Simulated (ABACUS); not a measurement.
## FeB2 under changes of volume

One of the cells (8.123 Å³/atom); the others are scaled copies at fixed shape and fractional positions:

```
CELL_PARAMETERS angstrom
3.04500 0.00000 0.00000
-1.52250 2.63705 0.00000
0.00000 0.00000 3.03500
ATOMIC_POSITIONS crystal
Fe 0.00000 0.00000 0.00000
B 0.66667 0.33333 0.50000
B 0.33333 0.66667 0.50000
```

| Quantity | Value |
| --- | --- |
| Program | ABACUS 3.10.1 |
| Functional | PBE |
| Potentials or basis | PseudoDojo NC SR 0.4.1 PBE standard |
| Cutoff | 1361 eV |
| Density cutoff | 5442 eV |
| Basis | DZP LCAO (the cutoffs set its grid) |
| k mesh | 10 × 10 × 9 |
| Occupations | fermi-dirac, width 0.05 eV |
| Spin | collinear spin, ferromagnetic start |
| Starting moments | [3.0, 0.0, 0.0] μB |

```tsv
volume (Å³/atom)	energy over the lowest point (meV/atom)	pressure (GPa)	moment (μB per cell)
7.636	1.45	2.5	2.18
7.799	0.00	-0.7	2.38
7.961	?	?	?
8.123	8.50	-8.0	2.57
8.286	18.38	-11.4	2.64
8.448	31.61	-14.4	2.71
8.611	47.76	-17.0	2.78
```

Question: What does the run at 7.961 Å³/atom give?

Answer: Energy over the lowest point 2.34 meV/atom; pressure -4.5 GPa; moment 2.49 μB per cell.

Worked out: A Birch-Murnaghan fit of order 3 (a polynomial in V^(-2/3)) to the other rows has its minimum at 7.78 Å³/atom with B0 = V·E''(V) = 191 GPa (rough, since the energies scatter) at fixed shape and positions, which overstates the stiffness. It gives 2.37 meV/atom at 7.961 Å³/atom, against the run's 2.34, and -dE/dV = -4.3 GPa, against -4.5. A parabola through the other rows of the moment, of slope 0.697 μB per Å³/atom there, gives 2.47 μB, against the run's 2.49.

Energies are extrapolated to zero smearing.

Caveats: the atomic orbitals were generated for these runs and aren't a published set; the basis of atomic orbitals isn't converged, which shifts pressures, moduli and gaps; a cell with one magnetic atom can't hold antiferromagnetic order, which such compounds often take.

Timing: 7 timed runs behind this (PBE equation of state; inputs of 3 atoms) took 27 to 44 s of wall time each (median 29 s), on 4 MPI ranks of AMD EPYC 7B13 (Zen 3). Launch command: `OMP_NUM_THREADS=1 mpirun -np 4 abacus > log`. The hosts were shared with other jobs.
